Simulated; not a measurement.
# CdSb2O2: from a guess to a relaxed structure, part 2 of 3

Where does this trial cell of CdSb2O2 go when cell and atoms are let free?

DFT PBE, scalar-relativistic, plane waves, PAW. The steps go on from the part before.

## 3. Coarse relaxation

input.yaml reads:

```yaml
crystal:
  lattice:
    - [-2.20214526, 2.20214526, 5.08459922]
    - [2.20214526, -2.20214526, 5.08459922]
    - [2.20214526, 2.20214526, -5.08459922]
  atoms:
    - { symbol: Cd, position: [0.0, 0.0, 0.0] }
    - { symbol: Sb, position: [0.62273329, 0.62273329, 0.0] }
    - { symbol: Sb, position: [0.37726671, 0.37726671, 0.0] }
    - { symbol: O, position: [0.25, 0.75, 0.5] }
    - { symbol: O, position: [0.75, 0.25, 0.5] }
basis:
  ecutwfc: 420
kpoints:
  mp_grid: { grid: [6, 6, 6] }
hamiltonian:
  xc: pbe
scf:
  occupations: { method: gaussian, width: 0.1 }
  lower_state_search: "off"
output:
  forces: true
  stress: true
  eigenvalues: true
relax:
  adjacent_minimum: "off"
  f_tol: 0.04
  max_steps: 70
  cell: { stress_tol: 0.4 }
```

Launch:

```
$ dft run input.yaml --threads 1 --pin off --max-ram 2560MiB --backend cpu --events-out ev --progress --plain --runs-dir out
```

What it wrote:

```text
Warning: RAYON_NUM_THREADS=1 ignored (pool sized by the plan → 1); use --threads N
Engine: dft, aarch64-unknown-linux-gnu
Pseudopotentials: kind: paw
Pseudopotential: Cd, paw, valence charge 20, recommended cutoff 420 eV (normal), Cd.paw
Pseudopotential: Sb, paw, valence charge 15, recommended cutoff 420 eV (normal), Sb.paw
Pseudopotential: O, paw, valence charge 6, recommended cutoff 420 eV (normal), O.paw
Functional definition: PBE
  parameter kappa = 0.804
  parameter beta = 0.06672455060314922
  exchange = pbe_x(kappa = kappa, mu = beta*pi^2/3)
  correlation = pbe_c(beta = beta)
Crystal: 5 atoms, lattice volume = 98.630 Å³
Basis set: ecut = 420 eV, 1929 PW (Γ), exchange–correlation on 80×80×80 points (8 copies of the dense FFT grid, shifted against one another)
Bands: 38, of which v1, the nominal top of the filled ones, is band 31 counted from 1 (30 counted from 0)
Symmetry: 16 space group operations
Space group: I4/mmm (ITA 139), of the structure as read, at distance tolerance 4.6e-5 Å
k-points: 30 of 216
Non-local potential: Cd, projectors of the file, l = 0: 3, l = 1: 2, l = 2: 2, l = 3: 1
Non-local potential: Sb, projectors of the file, l = 0: 2, l = 1: 2, l = 2: 2, l = 3: 2
Non-local potential: O, projectors of the file, l = 0: 2, l = 1: 2, l = 2: 1
PAW form: soft (Blöchl's): semilocal exchange-correlation on the pseudo side does not see the compensation charge
PAW one-centre angular grid: Cd, 590 points (default); XC on 64 Gauss nodes
PAW one-centre angular grid: Sb, 590 points (default); XC on 64 Gauss nodes
PAW one-centre angular grid: O, 110 points (default); XC on 64 Gauss nodes
Initial density: superposition of atomic densities (neutral atoms: chi_scale 0, normalization atom), corrected by the library's trained network
Initial wavefunctions: pseudopotential atomic-orbital guess
Functional: x = pbe(κ = 0.804, μ = 0.2195149727645171), c = pbe(β = 0.06672455060314922)
SCF iter   1: F=—  HF=-22353.312577 eV  |F-HF|=—  |Δ(HF+E_count)|=         —  Δρ=3.36e-3  dr2=8.01e-3  ethr=1.77e-3  ⟨swp⟩=7.8  Hψ=4974  notcnv=0  defer=3
preconditioner: auto → Kerker (q_TF=auto, 2.525 Å⁻¹)  [metal: Δε(μ)=0.036 eV  Ē_g=10.200 eV  σ=0.100 eV  W_gap=0.20  n_scr=32 (ndim 8)  ℏωp=21.8 eV  f_vac=0.000  D(μ)=2.37/eV (n_scr^D=14)]
SCF iter   2: F=—  HF=-22353.312593 eV  |F-HF|=—  |Δ(HF+E_count)|=   1.61e-5  Δρ=1.86e-3  dr2=4.19e-3  ethr=1.29e-5  ⟨swp⟩=2.0  Hψ=1806  notcnv=0  defer=4
SCF iter   3: F=—  HF=-22353.311897 eV  |F-HF|=—  |Δ(HF+E_count)|=   6.96e-4  Δρ=4.13e-4  dr2=2.82e-4  ethr=6.75e-6  ⟨swp⟩=2.0  Hψ=1386  notcnv=0  defer=4
SCF iter   4: F=—  HF=-22353.311865 eV  |F-HF|=—  |Δ(HF+E_count)|=   3.23e-5  Δρ=1.44e-4  dr2=6.20e-5  ethr=4.55e-7  ⟨swp⟩=2.2  Hψ=1884  notcnv=0  defer=4
SCF iter   5: F=—  HF=-22353.311875 eV  |F-HF|=—  |Δ(HF+E_count)|=   1.00e-5  Δρ=5.83e-5  dr2=8.91e-6  ethr=1.00e-7  ⟨swp⟩=2.2  Hψ=1454  notcnv=0  defer=4
SCF iter   6: F=—  HF=-22353.311874 eV  |F-HF|=—  |Δ(HF+E_count)|=   3.98e-7  Δρ=2.76e-5  dr2=6.95e-7  ethr=1.44e-8  ⟨swp⟩=2.0  Hψ=1496  notcnv=0  defer=4
SCF iter   7: F=—  HF=-22353.311875 eV  |F-HF|=—  |Δ(HF+E_count)|=   1.52e-7  Δρ=1.25e-5  dr2=1.31e-7  ethr=1.12e-9  ⟨swp⟩=2.0  Hψ=1999  notcnv=0  defer=4
SCF iter   8: F=-22353.311875 eV  HF=-22353.311875 eV  |F-HF|=1.11e-9  |Δ(HF+E_count)|=   2.72e-8  Δρ=2.73e-6  dr2=7.04e-9  ethr=1.61e-10  ⟨swp⟩=8.7  Hψ=4416  notcnv=0
SCF 1 converged in 8 iterations: F = -22353.311875 eV  dr2 = 7.04e-9
relax step   1: F+E_penalty+E_count = -22353.31187461 eV  Δ(F+E_penalty+E_count) = +0.000e0 eV  max|allowed force component| = 6.166e0 eV/Å  Δτ_max = 0.0000 Å  P = -2.862 GPa  Ω = 98.630 Å³  (8 SCF iters, dr2 threshold 1.00e-7 eV, accepted)
Crystal: 5 atoms, lattice volume = 96.628 Å³
Basis set: ecut = 420 eV, 1865 PW (Γ), exchange–correlation on 80×80×80 points (8 copies of the dense FFT grid, shifted against one another)
Initial density: handed on by an earlier stage of this run
Initial wavefunctions: those handed on with the density
iter 1 solved again at ethr=1.90e-4 eV; its pass at ethr=3.10e-3 eV (dr2=1.18e-1 eV) is discarded
SCF iter   1: F=—  HF=-22354.848631 eV  |F-HF|=—  |Δ(HF+E_count)|=         —  Δρ=9.04e-3  dr2=1.17e-1  ethr=1.90e-4  ⟨swp⟩=1.0  Hψ=5689  notcnv=0
preconditioner: auto → Kerker (q_TF=auto, 2.534 Å⁻¹)  [metal: Δε(μ)=0.031 eV  Ē_g=10.493 eV  σ=0.100 eV  W_gap=0.18  n_scr=32 (ndim 8)  ℏωp=22.0 eV  f_vac=0.000  D(μ)=4.40/eV (n_scr^D=32)]
SCF iter   2: F=—  HF=-22354.834483 eV  |F-HF|=—  |Δ(HF+E_count)|=   1.41e-2  Δρ=5.74e-3  dr2=6.38e-2  ethr=1.89e-4  ⟨swp⟩=1.0  Hψ=1140  notcnv=0
SCF iter   3: F=—  HF=-22354.818438 eV  |F-HF|=—  |Δ(HF+E_count)|=   1.60e-2  Δρ=1.28e-3  dr2=3.26e-3  ethr=1.03e-4  ⟨swp⟩=2.4  Hψ=1586  notcnv=0
SCF iter   4: F=—  HF=-22354.817986 eV  |F-HF|=—  |Δ(HF+E_count)|=   4.52e-4  Δρ=5.42e-4  dr2=2.74e-4  ethr=5.26e-6  ⟨swp⟩=2.0  Hψ=1578  notcnv=0
SCF iter   5: F=—  HF=-22354.817981 eV  |F-HF|=—  |Δ(HF+E_count)|=   4.85e-6  Δρ=1.52e-4  dr2=2.26e-5  ethr=4.42e-7  ⟨swp⟩=2.0  Hψ=2004  notcnv=0
SCF iter   6: F=—  HF=-22354.817981 eV  |F-HF|=—  |Δ(HF+E_count)|=   2.11e-7  Δρ=3.89e-5  dr2=1.48e-6  ethr=3.64e-8  ⟨swp⟩=2.0  Hψ=2016  notcnv=0
SCF iter   7: F=-22354.817981 eV  HF=-22354.817981 eV  |F-HF|=1.88e-8  |Δ(HF+E_count)|=   1.69e-8  Δρ=1.22e-5  dr2=2.11e-7  ethr=8.06e-10  ⟨swp⟩=7.6  Hψ=4787  notcnv=0
SCF 2 converged in 7 iterations: F = -22354.817981 eV  dr2 = 2.11e-7
relax step   2: F+E_penalty+E_count = -22354.81798108 eV  Δ(F+E_penalty+E_count) = -1.506e0 eV  max|allowed force component| = 1.655e0 eV/Å  Δτ_max = 0.1926 Å  P = -3.662 GPa  Ω = 96.628 Å³  energy of the carried Pulay correction = +3.499e-3 eV  (7 SCF iters, dr2 threshold 5.00e-7 eV, accepted)
Crystal: 5 atoms, lattice volume = 91.668 Å³
Basis set: ecut = 420 eV, 1757 PW (Γ), exchange–correlation on 80×80×80 points (8 copies of the dense FFT grid, shifted against one another)
iter 1 solved again at ethr=2.58e-4 eV; its pass at ethr=3.10e-3 eV (dr2=1.60e-1 eV) is discarded
SCF iter   1: F=—  HF=-22355.172823 eV  |F-HF|=—  |Δ(HF+E_count)|=         —  Δρ=6.80e-3  dr2=1.58e-1  ethr=2.58e-4  ⟨swp⟩=1.0  Hψ=5491  notcnv=0
preconditioner: auto → Kerker (q_TF=auto, 2.556 Å⁻¹)  [metal: Δε(μ)=0.033 eV  Ē_g=10.878 eV  σ=0.100 eV  W_gap=0.18  n_scr=32 (ndim 8)  ℏωp=22.6 eV  f_vac=0.000  D(μ)=4.75/eV (n_scr^D=36)]
SCF iter   2: F=—  HF=-22355.152819 eV  |F-HF|=—  |Δ(HF+E_count)|=   2.00e-2  Δρ=4.20e-3  dr2=6.86e-2  ethr=2.55e-4  ⟨swp⟩=1.0  Hψ=1140  notcnv=0
SCF iter   3: F=—  HF=-22355.137605 eV  |F-HF|=—  |Δ(HF+E_count)|=   1.52e-2  Δρ=1.14e-3  dr2=3.84e-3  ethr=1.11e-4  ⟨swp⟩=2.0  Hψ=1253  notcnv=0
SCF iter   4: F=—  HF=-22355.137041 eV  |F-HF|=—  |Δ(HF+E_count)|=   5.64e-4  Δρ=4.61e-4  dr2=2.02e-4  ethr=6.19e-6  ⟨swp⟩=1.9  Hψ=1426  notcnv=0
SCF iter   5: F=—  HF=-22355.137074 eV  |F-HF|=—  |Δ(HF+E_count)|=   3.24e-5  Δρ=1.16e-4  dr2=1.02e-5  ethr=3.26e-7  ⟨swp⟩=2.0  Hψ=1929  notcnv=0
SCF iter   6: F=—  HF=-22355.137075 eV  |F-HF|=—  |Δ(HF+E_count)|=   1.36e-6  Δρ=4.06e-5  dr2=1.27e-6  ethr=1.64e-8  ⟨swp⟩=2.0  Hψ=2019  notcnv=0
SCF iter   7: F=-22355.137075 eV  HF=-22355.137075 eV  |F-HF|=4.55e-8  |Δ(HF+E_count)|=   1.92e-7  Δρ=1.30e-5  dr2=1.54e-7  ethr=8.06e-10  ⟨swp⟩=7.4  Hψ=4644  notcnv=0
SCF 3 converged in 7 iterations: F = -22355.137075 eV  dr2 = 1.54e-7
relax step   3: F+E_penalty+E_count = -22355.13707541 eV  Δ(F+E_penalty+E_count) = -3.191e-1 eV  max|allowed force component| = 5.015e-1 eV/Å  Δτ_max = 0.0630 Å  P = +1.200 GPa  Ω = 91.668 Å³  energy of the carried Pulay correction = +1.248e-2 eV  (7 SCF iters, dr2 threshold 5.00e-7 eV, accepted)
[... from here on, the SCF cycles and remarks between the steps are left out ...]
relax step   4: F+E_penalty+E_count = -22355.25183720 eV  Δ(F+E_penalty+E_count) = -1.148e-1 eV  max|allowed force component| = 1.060e-2 eV/Å  Δτ_max = 0.0240 Å  P = +1.622 GPa  Ω = 91.843 Å³  energy of the carried Pulay correction = +1.216e-2 eV  (6 SCF iters, dr2 threshold 5.00e-7 eV, accepted)
relax step   5: F+E_penalty+E_count = -22355.32956191 eV  Δ(F+E_penalty+E_count) = -7.772e-2 eV  max|allowed force component| = 6.609e-2 eV/Å  Δτ_max = 0.0018 Å  P = -0.166 GPa  Ω = 93.583 Å³  energy of the carried Pulay correction = +8.959e-3 eV  (6 SCF iters, dr2 threshold 5.00e-7 eV, accepted)
relax step   6: F+E_penalty+E_count = -22355.37865507 eV  Δ(F+E_penalty+E_count) = -4.909e-2 eV  max|allowed force component| = 8.407e-2 eV/Å  Δτ_max = 0.0057 Å  P = -0.975 GPa  Ω = 93.451 Å³  energy of the carried Pulay correction = +9.200e-3 eV  (6 SCF iters, dr2 threshold 5.00e-7 eV, accepted)
relax step   7: F+E_penalty+E_count = -22355.43133783 eV  Δ(F+E_penalty+E_count) = -5.268e-2 eV  max|allowed force component| = 1.314e-1 eV/Å  Δτ_max = 0.0129 Å  P = -1.463 GPa  Ω = 91.615 Å³  energy of the carried Pulay correction = +1.258e-2 eV  (7 SCF iters, dr2 threshold 5.00e-7 eV, accepted)
relax step   8: F+E_penalty+E_count = -22355.38662661 eV  Δ(F+E_penalty+E_count) = +4.471e-2 eV  max|allowed force component| = 6.042e-2 eV/Å  Δτ_max = 0.0026 Å  P = +0.325 GPa  Ω = 87.855 Å³  energy of the carried Pulay correction = +1.972e-2 eV  (7 SCF iters, dr2 threshold 5.00e-7 eV, rejected (line search))
relax step   9: F+E_penalty+E_count = -22355.44188392 eV  Δ(F+E_penalty+E_count) = -1.055e-2 eV  max|allowed force component| = 7.821e-2 eV/Å  Δτ_max = 0.0023 Å  P = +0.564 GPa  Ω = 89.673 Å³  energy of the carried Pulay correction = +1.623e-2 eV  (9 SCF iters, accepted)
relax step  10: F+E_penalty+E_count = -22355.44245626 eV  Δ(F+E_penalty+E_count) = -5.723e-4 eV  max|allowed force component| = 2.066e-2 eV/Å  Δτ_max = 0.0026 Å  P = +0.006 GPa  Ω = 89.968 Å³  energy of the carried Pulay correction = +1.567e-2 eV  (6 SCF iters, dr2 threshold 5.00e-7 eV, accepted)
relax step  11: F+E_penalty+E_count = -22355.58255873 eV  Δ(F+E_penalty+E_count) = -1.401e-1 eV  max|allowed force component| = 3.641e-2 eV/Å  Δτ_max = 0.0000 Å  P = +1.758 GPa  Ω = 89.968 Å³  stress off target by 5.08e0 GPa  SCF on the basis re-selected at this cell (its energy is not comparable with the rows above)  (6 SCF iters)
relax step  12: F+E_penalty+E_count = -22355.65963879 eV  Δ(F+E_penalty+E_count) = -7.708e-2 eV  max|allowed force component| = 2.882e-3 eV/Å  Δτ_max = 0.0136 Å  P = +1.577 GPa  Ω = 90.385 Å³  energy of the carried Pulay correction = -9.256e-4 eV  (6 SCF iters, dr2 threshold 5.00e-7 eV, accepted)
relax step  13: F+E_penalty+E_count = -22355.71826977 eV  Δ(F+E_penalty+E_count) = -5.863e-2 eV  max|allowed force component| = 8.444e-2 eV/Å  Δτ_max = 0.0203 Å  P = +0.677 GPa  Ω = 91.771 Å³  energy of the carried Pulay correction = -3.768e-3 eV  (6 SCF iters, dr2 threshold 5.00e-7 eV, accepted)
relax step  14: F+E_penalty+E_count = -22355.73833737 eV  Δ(F+E_penalty+E_count) = -2.007e-2 eV  max|allowed force component| = 5.741e-2 eV/Å  Δτ_max = 0.0051 Å  P = +0.036 GPa  Ω = 92.088 Å³  energy of the carried Pulay correction = -4.503e-3 eV  (7 SCF iters, dr2 threshold 5.00e-7 eV, accepted)
relax step  15: F+E_penalty+E_count = -22355.73798671 eV  Δ(F+E_penalty+E_count) = +3.507e-4 eV  max|allowed force component| = 3.298e-2 eV/Å  Δτ_max = 0.0030 Å  P = +0.012 GPa  Ω = 92.350 Å³  energy of the carried Pulay correction = -4.997e-3 eV  (6 SCF iters, dr2 threshold 2.06e-7 eV, accepted)
relax step  16: F+E_penalty+E_count = -22355.76425047 eV  Δ(F+E_penalty+E_count) = -2.626e-2 eV  max|allowed force component| = 2.746e-2 eV/Å  Δτ_max = 0.0000 Å  P = +0.375 GPa  Ω = 92.350 Å³  stress off target by 1.23e0 GPa  SCF on the basis re-selected at this cell (its energy is not comparable with the rows above)  (7 SCF iters)
relax step  17: F+E_penalty+E_count = -22355.76901025 eV  Δ(F+E_penalty+E_count) = -4.760e-3 eV  max|allowed force component| = 7.478e-2 eV/Å  Δτ_max = 0.0047 Å  P = +0.285 GPa  Ω = 92.655 Å³  energy of the carried Pulay correction = -4.774e-4 eV  (6 SCF iters, dr2 threshold 5.00e-7 eV, accepted)
relax step  18: F+E_penalty+E_count = -22355.76894415 eV  Δ(F+E_penalty+E_count) = +6.609e-5 eV  max|allowed force component| = 1.158e-2 eV/Å  Δτ_max = 0.0059 Å  P = +0.044 GPa  Ω = 93.295 Å³  energy of the carried Pulay correction = -1.803e-3 eV  (6 SCF iters, dr2 threshold 3.50e-7 eV, accepted)
iter 1 solved again at ethr=3.77e-8 eV; its pass at ethr=3.10e-3 eV (dr2=2.34e-5 eV) is discarded
SCF iter   1: F=—  HF=-22355.771213 eV  |F-HF|=—  |Δ(HF+E_count)|=         —  Δρ=1.25e-4  dr2=1.76e-6  ethr=3.77e-8  ⟨swp⟩=3.2  Hψ=7345  notcnv=0
preconditioner: auto → Kerker (q_TF=auto, 2.549 Å⁻¹)  [metal: Δε(μ)=0.087 eV  Ē_g=11.237 eV  σ=0.100 eV  W_gap=0.45  n_scr=24 (ndim 8)  ℏωp=22.4 eV  f_vac=0.002  D(μ)=1.87/eV (n_scr^D=12)]
SCF iter   2: F=—  HF=-22355.771234 eV  |F-HF|=—  |Δ(HF+E_count)|=   2.16e-5  Δρ=6.39e-5  dr2=4.17e-7  ethr=2.84e-9  ⟨swp⟩=2.0  Hψ=1620  notcnv=0
SCF iter   3: F=—  HF=-22355.771243 eV  |F-HF|=—  |Δ(HF+E_count)|=   8.85e-6  Δρ=5.41e-6  dr2=1.29e-8  ethr=6.73e-10  ⟨swp⟩=2.0  Hψ=1649  notcnv=0
SCF iter   4: F=—  HF=-22355.771243 eV  |F-HF|=—  |Δ(HF+E_count)|=   3.01e-8  Δρ=1.26e-6  dr2=4.39e-9  ethr=2.08e-11  ⟨swp⟩=2.1  Hψ=1713  notcnv=0
iter 5 did not close the SCF: its close was put off for the readings that it lacked (scf_convergence_deferred on its scf_iter line)
SCF iter   5: F=-22355.771243 eV  HF=-22355.771243 eV  |F-HF|=9.79e-10  |Δ(HF+E_count)|=  3.57e-10  Δρ=6.44e-7  dr2=1.60e-9  ethr=7.09e-12  ⟨swp⟩=2.1  Hψ=1862  notcnv=0
SCF iter   6: F=-22355.771243 eV  HF=-22355.771243 eV  |F-HF|=7.28e-11  |Δ(HF+E_count)|=  8.73e-11  Δρ=1.89e-7  dr2=1.04e-10  ethr=2.58e-12  ⟨swp⟩=2.9  Hψ=3779  notcnv=0
SCF 19 converged in 6 iterations: F = -22355.771243 eV  dr2 = 1.04e-10
relax step  19: F+E_penalty+E_count = -22355.77124330 eV  Δ(F+E_penalty+E_count) = -2.299e-3 eV  max|allowed force component| = 1.238e-2 eV/Å  Δτ_max = 0.0000 Å  P = +0.049 GPa  Ω = 93.295 Å³  stress off target by 8.72e-2 GPa  SCF on the basis re-selected at this cell (its energy is not comparable with the rows above)  (6 SCF iters)
basis re-selected at this cell: Δ(F+E_penalty+E_count) = -2.299e-3 eV, ΔP = +0.005 GPa vs the last step (what re-selecting the basis moved, of the pressure what is left beyond the Pulay correction that the steps carried, after the strain that the cell walked since its last selection, with what the two solves' SCF thresholds leave and, on support functions, any second-order correction that the steps lacked; it is no measure of the basis error at this ecutwfc). This SCF's stress stands 8.72e-2 GPa from its target on what of the cell is left free (relax.cell.stress_tol is 4.00e-1 GPa) and its largest allowed force component is 1.24e-2 eV/Å (relax.f_tol is 4.00e-2 eV/Å): within both
SCF converged after 6 iterations
Free energy (F): -22355.771243 eV
Harris-Foulkes:  -22355.771243 eV  (|F-HF|=7.28e-11)
Internal energy: -22355.761892 eV  (E = F + TS)
E sigma→0 (E₀):  -22355.766568 eV
Entropy (-TS):   -0.009351 eV (-1.870 meV/atom)
Fermi energy:    11.734406 eV
--- Per-component energies (eV) ---
  E_band       = -747.305192
  E_kinetic    = 1267.433475
  E_local      = -6863.359024  (includes V_loc(G=0)·N_el)
  E_nonlocal   = 852.819086
  E_hartree    = 3097.607237
  E_xc         = -600.846573
  E_vxc        = -601.961631  (∫ρ·V_xc dr)
  E_paw        = -13548.076034  (= ΣΔE_a)
  E_vpaw       = -1597.456261  (= ΣTr[D̂ρ^β])
  E_aug_tail   = 0.004771  (compensation charges beyond the density's cutoff)
  E_ewald      = -6561.344829
  E_smearing   = -0.009351  (= −TS)
  E_closure    = -0.000000  (closes the sum)
  Σ components = -22355.771243   (vs F -22355.771243, Δ=0.00e0)
--- Forces (eV/Å), atoms counted from 1 ---
  atom   1  Cd     0.00000000     0.00000000     0.00000000
  atom   2  Sb    -0.00000000    -0.00000000     0.01237558
  atom   3  Sb     0.00000000     0.00000000    -0.01237558
  atom   4  O      0.00000000     0.00000000     0.00000000
  atom   5  O     -0.00000000    -0.00000000     0.00000000
  max |Σ_I F_I| component: 6.94e-18 eV/Å
--- Stress (GPa, compression-positive) ---
        0.029888       0.000000      -0.000000
        0.000000       0.029888       0.000000
        0.000000       0.000000       0.087197
  P = ⅓ Tr σ = 0.0490 GPa (0.490 kbar)
--- Band table (eV; the first three rows and the last of 30) ---
  k-point 0: bands = ["-91.1609", "-52.2252", "-52.2252", "-52.1843", "-18.6712", "-18.6492", "-18.6443", "-18.6394", "-18.6394", "-18.6388", "-18.6174", "-18.6174", "-18.6125", "-18.6058", "-9.4398", "-6.8474", "0.3623", "2.1658", "2.7334", "2.9025", "2.9862", "2.9862", "3.0464", "4.6997", "4.6997", "7.2398", "8.1237", "8.1241", "8.1241", "8.7551", "11.9135", "12.6893", "12.6893", "14.4131", "15.3068", "15.3068", "17.8618", "17.8894"]
  k-point 1: bands = ["-91.1609", "-52.2256", "-52.2256", "-52.1843", "-18.6667", "-18.6470", "-18.6421", "-18.6349", "-18.6343", "-18.6336", "-18.6277", "-18.6184", "-18.6140", "-18.6092", "-9.1045", "-7.1211", "0.5738", "2.3097", "2.8293", "2.9440", "2.9543", "3.0269", "3.0294", "4.2008", "5.5493", "6.2004", "6.4764", "8.2603", "8.3909", "9.5545", "11.7584", "12.3805", "12.5564", "13.8040", "14.4556", "15.5154", "17.6451", "18.1964"]
  k-point 2: bands = ["-91.1608", "-52.2265", "-52.2265", "-52.1842", "-18.6736", "-18.6655", "-18.6399", "-18.6374", "-18.6248", "-18.6205", "-18.6194", "-18.6162", "-18.6095", "-18.6054", "-8.3153", "-7.6088", "0.8510", "1.5607", "2.8700", "2.8829", "2.8860", "3.0466", "3.0524", "4.3402", "5.3996", "5.8619", "7.5091", "7.8154", "8.7324", "8.7358", "11.4740", "12.0506", "12.6029", "12.8789", "13.7215", "15.3955", "16.2100", "16.3113"]
  k-point 29: bands = ["-91.1609", "-52.2252", "-52.2252", "-52.1843", "-18.6713", "-18.6514", "-18.6420", "-18.6399", "-18.6399", "-18.6387", "-18.6170", "-18.6170", "-18.6125", "-18.6059", "-9.4381", "-6.8474", "0.0413", "2.7347", "2.8733", "2.9996", "2.9996", "3.0465", "3.1677", "4.6656", "4.6656", "5.9465", "7.2364", "8.1354", "8.1354", "10.6219", "12.1450", "13.4601", "13.4601", "14.0350", "14.0350", "14.5951", "16.5609", "16.9907"]
--- Relaxed structure (16 steps of the walk, 15 accepted, 3 SCFs on fresh bases) ---
  F+E_penalty+E_count = -22355.77124330 eV   max|allowed force component| = 1.238e-2 eV/Å   (the final SCF, on the basis selected at the relaxed cell)
  cell:  # Å, volume = 93.2947 Å³
    - [-1.8374886407546809, 1.8374886407546809, 6.907922378302942]
    - [1.8374886407546809, -1.8374886407546809, 6.907922378302942]
    - [1.8374886407546809, 1.8374886407546809, -6.907922378302942]
  atoms:
    - { symbol: Cd, position: [-9.808698341092301e-19, -9.808698341092301e-19, -2.422148648945715e-35] }
    - { symbol: Sb, position: [0.6537217950673379, 0.6537217950673379, 2.0186199287852378e-34] }
    - { symbol: Sb, position: [0.3462782049326619, 0.3462782049326619, 1.335392439601645e-34] }
    - { symbol: O, position: [0.25, 0.75, 0.5] }
    - { symbol: O, position: [0.75, 0.25, 0.5] }
```

Run time: 2.3 min. Hardware: 1 thread of Arm Neoverse V1, shared host; peak memory 0.48 GiB.

The steps of the relaxation:

| step | E - E(step 1) (eV/cell) | largest force component (eV/Å) | pressure (GPa) | volume (Å³) |
| --- | --- | --- | --- | --- |
| 1 | 0.0000 | 6.1659 | -2.86 | 98.63 |
| 2 | -1.5061 | 1.6552 | -3.66 | 96.63 |
| 3 | -1.8252 | 0.5015 | 1.20 | 91.67 |
| 4 | -1.9400 | 0.0106 | 1.62 | 91.84 |
| 5 | -2.0177 | 0.0661 | -0.17 | 93.58 |
| 6 | -2.0668 | 0.0841 | -0.98 | 93.45 |
| 7 | -2.1195 | 0.1314 | -1.46 | 91.62 |
| 8 | -2.0748 | 0.0604 | 0.33 | 87.85 |
| 9 | -2.1300 | 0.0782 | 0.56 | 89.67 |
| 10 | -2.1306 | 0.0207 | 0.01 | 89.97 |
| 11 | -2.2707 | 0.0364 | 1.76 | 89.97 |
| 12 | -2.3478 | 0.0029 | 1.58 | 90.38 |
| 13 | -2.4064 | 0.0844 | 0.68 | 91.77 |
| 14 | -2.4265 | 0.0574 | 0.04 | 92.09 |
| 15 | -2.4261 | 0.0330 | 0.01 | 92.35 |
| 16 | -2.4524 | 0.0275 | 0.37 | 92.35 |
| 17 | -2.4571 | 0.0748 | 0.28 | 92.66 |
| 18 | -2.4571 | 0.0116 | 0.04 | 93.29 |
| 19 | -2.4594 | 0.0124 | 0.05 | 93.29 |

Step 1 is the start. Steps 11, 16, 19 each repeat the geometry before them on a plane-wave basis chosen anew, so the energy can jump there without any move. Step 8 was tried and not accepted.

Lengths and angles in the start's conventional setting:

|  | before | after | change |
| --- | --- | --- | --- |
| a (Å) | 4.404 | 3.675 | -16.6 % |
| b (Å) | 4.404 | 3.675 | -16.6 % |
| c (Å) | 10.169 | 13.816 | +35.9 % |
| volume (Å³/atom) | 19.73 | 18.66 | -5.4 % |
| shortest distance (Å) | 2.496 | 2.268 | -9.1 % |
| space group (0.01 Å) | I4/mmm | I4/mmm | same |

Forces and stress were held to the start's 16 operations: a distortion of lower symmetry was not tested.

(Part 2 of 3 ends here.)
